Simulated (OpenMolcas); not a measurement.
# Fe⁴⁺ among point charges: CASSCF and CASPT2 levels and susceptibility

How does a field of 6 point charges split the states of Fe⁴⁺, and what χT follows?

Method: state-averaged CASSCF and CASPT2, spin-orbit coupling by RASSI with atomic mean-field integrals. Code: OpenMolcas 26.06.

## 1. The system

| Property | Result |
| --- | --- |
| Species | Fe⁴⁺ (iron, Z = 26, 22 electrons) |
| Basis | ANO-RCC-VDZP [5s4p2d1f], 34 functions |
| Scalar Hamiltonian | DKH2, point nucleus |
| Inactive shells | 1s 2s 2p 3s 3p |
| Active space | 4 electrons in 5 orbitals (3d) |
| Some configurations of this space | 3d⁴ |
| Orbitals | optimised for each spin and parity, averaged over all roots |

The outer shells:

3d4
```
3d [↑ ][↑ ][↑ ][↑ ][  ]
```

The ion sits among 6 point charges of -1 e arranged as an octahedron (Oh), 1.89 Å from the ion.

Each step is its own input file, run in one work folder so that later steps find the files of earlier ones. Labels, J, g values, rates, χT and fits are worked out afterwards by a script from the matrices that RASSI stores. The input lists half of the charges; inversion (Group=XYZ) makes the rest.

## 2. GATEWAY and SEWARD: basis and integrals

Input file a.inp:

```
&GATEWAY
Coord
1

Fe 0.0 0.0 0.0
Basis=ANO-RCC-VDZP
Group=XYZ
NoMove
AngMom=0.0 0.0 0.0
AMFI
XField
3 Angstrom 0
1.890000 0.000000 0.000000 -1.000000
0.000000 1.890000 0.000000 -1.000000
0.000000 0.000000 1.890000 -1.000000
&SEWARD
```

The run is started by

```console
$ OMP_NUM_THREADS=1 MOLCAS_MEM=1689 MOLCAS_PROJECT=a pymolcas a.inp > a.log
```

Standard output:

```text
Basis set label: FE.ANO-RCC...5S4P2D1F.

      Electronic valence basis set:
      ------------------
      Associated Effective Charge  26.000000 au
      Associated Actual Charge     26.000000 au
      Nuclear Model: Point charge

      Shell  nPrim  nBasis  Cartesian Spherical Contaminant
         s      21       5        X
         p      15       4        X
         d      10       2                 X
         f       6       1                 X
                  Relativistic Douglas-Kroll-Hess integrals:
                    - DKH order of Hamiltonian: 2
                    - DKH order of Properties : 0
                  Atomic mean-field integrals
```

## 3. CASSCF: quintets of even parity, 5 roots

Input file a.inp:

```
&RASSCF
FileOrb=start.orb
Symmetry=1
Spin=5
nActEl=4 0 0
Inactive=3 6
Ras2=5 0
CIRoot=5 5 1
SDav=5
CIMx=300
Iter=120 100
PrWF=0.3
OrbListing=Nothing
MaxOrb=0
>>> COPY $Project.JobIph JOB001
```

The run is started by

```console
$ OMP_NUM_THREADS=1 MOLCAS_MEM=1689 MOLCAS_PROJECT=a pymolcas a.inp > a.log
```

start.orb holds the contracted functions of the basis, ordered by shell, or the orbitals of the step before.

Standard output, cut to the lines that bear on the results:

```text
[...]
      Number of active orbitals                  5
[...]
      Spin quantum number                      2.0
[...]
      Active orbitals                            5   0
[...]
      Number of CSFs                             5
      Number of root(s) required                 5
[...]
      Convergence after  8 iterations
[...]
      Natural orbitals and occupation numbers for root  1
      sym 1:   1.000000   1.000000   0.000000   1.000000   1.000000
      Natural orbitals and occupation numbers for root  2
      sym 1:   1.000000  -0.000000   1.000000   1.000000   1.000000
      Natural orbitals and occupation numbers for root  3
      sym 1:   1.000000   1.000000   1.000000  -0.000000   1.000000
::    RASSCF root number  1 Total energy:  -1274.22235148
::    RASSCF root number  2 Total energy:  -1274.22235148
::    RASSCF root number  3 Total energy:  -1274.21594293
::    RASSCF root number  4 Total energy:  -1274.21594293
::    RASSCF root number  5 Total energy:  -1274.21594293
```

## 4. CASSCF: triplets of even parity, 45 roots

Input file a.inp:

```
&RASSCF
FileOrb=start.orb
Symmetry=1
Spin=3
nActEl=4 0 0
Inactive=3 6
Ras2=5 0
CIRoot=45 45 1
SDav=45
CIMx=300
Iter=120 100
PrWF=0.3
OrbListing=Nothing
MaxOrb=0
>>> COPY $Project.JobIph JOB002
```

The run is started by

```console
$ OMP_NUM_THREADS=1 MOLCAS_MEM=1689 MOLCAS_PROJECT=a pymolcas a.inp > a.log
```

Standard output, cut to the lines that bear on the results:

```text
[...]
      Number of active orbitals                  5
[...]
      Spin quantum number                      1.0
[...]
      Active orbitals                            5   0
[...]
      Number of CSFs                            45
      Number of root(s) required                45
[...]
      Convergence after  7 iterations
[...]
      Natural orbitals and occupation numbers for root  1
      sym 1:   1.337274   0.400594   0.287008   0.987986   0.987137
      Natural orbitals and occupation numbers for root  2
      sym 1:   0.987982   1.337275   0.287237   0.987154   0.400352
      Natural orbitals and occupation numbers for root  3
      sym 1:   1.337260   0.987156   0.273689   0.414727   0.987168
::    RASSCF root number  1 Total energy:  -1274.10207206
::    RASSCF root number  2 Total energy:  -1274.10207206
::    RASSCF root number  3 Total energy:  -1274.10207206
[...]
::    RASSCF root number 27 Total energy:  -1274.06605404
::    RASSCF root number 28 Total energy:  -1274.06112698
::    RASSCF root number 29 Total energy:  -1274.06112698
::    RASSCF root number 30 Total energy:  -1274.06112698
```

## 5. Reference wave functions, singlets of even parity, 50 roots

Input file a.inp:

```
&RASSCF
FileOrb=start.orb
Symmetry=1
Spin=1
nActEl=4 0 0
Inactive=3 6
Ras2=5 0
CIRoot=50 50 1
SDav=50
CIMx=300
Iter=120 100
PrWF=0.3
OrbListing=Nothing
MaxOrb=0
>>> COPY $Project.JobIph JOB003
```

Standard output, cut to the lines that bear on the results:

```text
[...]
      Number of active orbitals                  5
[...]
      Spin quantum number                      0.0
[...]
      Active orbitals                            5   0
[...]
      Number of CSFs                            50
      Number of root(s) required                50
[...]
      Convergence after  7 iterations
[...]
      Natural orbitals and occupation numbers for root  1
      sym 1:   1.267865   1.160634   0.276911   0.878210   0.416381
      Natural orbitals and occupation numbers for root  2
      sym 1:   1.326263   1.043838   0.416381   0.936607   0.276911
      Natural orbitals and occupation numbers for root  3
      sym 1:   1.022847   0.974659   0.048231   1.314013   0.640250
::    RASSCF root number  1 Total energy:  -1274.04222227
::    RASSCF root number  2 Total energy:  -1274.04222227
::    RASSCF root number  3 Total energy:  -1274.04174946
[...]
::    RASSCF root number 27 Total energy:  -1273.97637441
::    RASSCF root number 28 Total energy:  -1273.97637441
::    RASSCF root number 29 Total energy:  -1273.94266124
::    RASSCF root number 30 Total energy:  -1273.94266124
```

## 6. RASSI: spin-orbit coupling between the states

Input file a.inp:

```
&RASSI
NrOfJobIphs=3 5 45 50
1 2 3 4 5
1 2 3 4 5 6 7 8 9 10 11 12 13 14 15 16 17 18 19 20 21 22 23 24 25 26 27
28 29 30 31 32 33 34 35 36 37 38 39 40 41 42 43 44 45
1 2 3 4 5 6 7 8 9 10 11 12 13 14 15 16 17 18 19 20 21 22 23 24 25 26 27
28 29 30 31 32 33 34 35 36 37 38 39 40 41 42 43 44 45 46 47 48 49 50
IphNames
JOB001
JOB002
JOB003
EJob
SpinOrbit
DIPRint=1.0
SOCoupling=1000.0
Subsets=2
Property=9
'ANGMOM' 1 'ANGMOM' 2 'ANGMOM' 3 'MLTPL  1' 1 'MLTPL  1' 2 'MLTPL  1' 3
'AMFI' 1 'AMFI' 2 'AMFI' 3
SOProperty=3
'ANGMOM' 1 'ANGMOM' 2 'ANGMOM' 3
```

Standard output, cut to the lines that bear on the results:

```text
SPIN-FREE ENERGIES:
  (Shifted by EMIN (a.u.) =      -1274.2223514758)
 SF State       Relative EMIN(au)   Rel lowest level(eV)    D:o, cm**(-1)      L_eff
     1             0.0000000000        0.0000000000              0.0000         2.0
     2             0.0000000000        0.0000000000              0.0000         2.0
     3             0.0064085463        0.1743854282           1406.5133         2.0
     4             0.0064085463        0.1743854282           1406.5133         2.0
     5             0.0064085463        0.1743854282           1406.5133         2.0
     6             0.1202794127        3.2729695553          26398.2798         4.9
     7             0.1202794127        3.2729695553          26398.2798         4.9
     8             0.1202794127        3.2729695553          26398.2798         4.9
     9             0.1224324075        3.3315555303          26870.8075         5.0
    10             0.1224324075        3.3315555303          26870.8075         5.0
[...]
Eigenvalues of complex Hamiltonian:
   -----------------------------------
  (Shifted by EMIN (a.u.) =      -1274.2223514758)
 SO State       Relative EMIN(au)   Rel lowest level(eV)    D:o, cm**(-1)     J-value
     1            -0.0016892964        0.0000000000              0.0000         1.1
     2            -0.0012517175        0.0119071290             96.0375         1.3
     3            -0.0012517175        0.0119071290             96.0375         1.6
     4            -0.0012517175        0.0119071290             96.0375         1.6
     5            -0.0007562855        0.0253885201            204.7722         1.7
     6            -0.0007562855        0.0253885201            204.7722         2.1
     7            -0.0004546609        0.0335961436            270.9712         2.2
     8            -0.0004546609        0.0335961436            270.9712         2.2
     9            -0.0004546609        0.0335961436            270.9712         2.0
    10            -0.0000914079        0.0434807612            350.6960         2.4
    11             0.0052075590        0.1876729956           1513.6848         1.8
[...]
```

These steps took 16 s in all on 1 thread, shared host.

States without spin-orbit coupling:

```
state  degeneracy  E (cm-1)  free-ion L (%)
   5E           2         0         D (100)
  5T2           3      1407         D (100)
  3T1           3     26398          H (94)
   3E           2     26871         H (100)
  3T2           3     27719          H (96)
  3T1           3     27950          H (90)
  3T1           3     30255          P (67)
  3A2           1     30813         F (100)
  3T2           3     31388          F (94)
  3T1           3     32486          F (75)
  3A1           1     33515         G (100)
  3T1           3     34199          G (95)
   3E           2     34303          G (99)
  3T2           3     35385          G (97)
   1E           2     39534          I (96)
  1T2           3     39638          I (92)
  1A2           1     40147         I (100)
  1T2           3     41024          I (76)
  1A1           1     41036          I (78)
  1T1           3     41077          I (82)
  1T2           3     42095          G (69)
   1E           2     43275          G (96)
   3E           2     43710         D (100)
  1T1           3     44142          G (82)
```

With spin-orbit coupling:

```json
{"E (cm-1)": "0.0", "Degeneracy": "1", "Label": "A1", "2S+1": "5"}
{"E (cm-1)": "96.0", "Degeneracy": "3", "Label": "T1", "2S+1": "5"}
{"E (cm-1)": "204.8", "Degeneracy": "2", "Label": "E", "2S+1": "5"}
{"E (cm-1)": "271.0", "Degeneracy": "3", "Label": "T2", "2S+1": "5"}
{"E (cm-1)": "350.7", "Degeneracy": "1", "Label": "A2", "2S+1": "5"}
{"E (cm-1)": "1514", "Degeneracy": "3", "Label": "T2", "2S+1": "5"}
{"E (cm-1)": "1611", "Degeneracy": "3", "Label": "T1", "2S+1": "5"}
{"E (cm-1)": "1777", "Degeneracy": "1", "Label": "A1", "2S+1": "5"}
{"E (cm-1)": "1977", "Degeneracy": "3", "Label": "T1", "2S+1": "5"}
{"E (cm-1)": "2014", "Degeneracy": "2", "Label": "E", "2S+1": "5"}
{"E (cm-1)": "2191", "Degeneracy": "3", "Label": "T2", "2S+1": "5"}
{"E (cm-1)": "26486", "Degeneracy": "3", "Label": "T2", "2S+1": "3"}
{"E (cm-1)": "26577", "Degeneracy": "2", "Label": "E", "2S+1": "3"}
{"E (cm-1)": "26799", "Degeneracy": "3", "Label": "T1", "2S+1": "3"}
{"E (cm-1)": "26892", "Degeneracy": "1", "Label": "A1", "2S+1": "3"}
{"E (cm-1)": "27165", "Degeneracy": "3", "Label": "T1", "2S+1": "3"}
{"E (cm-1)": "27232", "Degeneracy": "3", "Label": "T2", "2S+1": "3"}
{"E (cm-1)": "27676", "Degeneracy": "1", "Label": "A1", "2S+1": "3"}
{"E (cm-1)": "27822", "Degeneracy": "2", "Label": "E", "2S+1": "3"}
{"E (cm-1)": "27876", "Degeneracy": "3", "Label": "T1", "2S+1": "3"}
{"E (cm-1)": "28060", "Degeneracy": "3", "Label": "T1", "2S+1": "3"}
{"E (cm-1)": "28168", "Degeneracy": "3", "Label": "T2", "2S+1": "3"}
{"E (cm-1)": "28315", "Degeneracy": "1", "Label": "A2", "2S+1": "3"}
{"E (cm-1)": "28552", "Degeneracy": "3", "Label": "T2", "2S+1": "3"}
```

The table of states holds 24 of 43 computed; the rest, higher up, is left out.

Powder χT (cm³ K/mol): 0.04 at 2 K, 0.10 at 5 K, 0.19 at 10 K, 0.39 at 20 K, 0.91 at 50 K, 1.39 at 100 K, 1.66 at 150 K, 1.82 at 200 K, 1.93 at 250 K, 2.02 at 300 K.

Orbitals of the lowest block (energies include the constant potential of the surroundings):

```
shell     space  energy (hartree)  mean occupation  ⟨r²⟩ (bohr²)
   1s  inactive         -264.2300            2.000       0.00455
   2s  inactive          -33.0468            2.000        0.0830
   2p  inactive          -28.1132            6.000        0.0677
   3s  inactive           -4.7298            2.000         0.746
   3p  inactive           -3.2122            6.000         0.812
   3d      RAS2                              4.000          1.04
```

(Continued in part 2 of 2.)
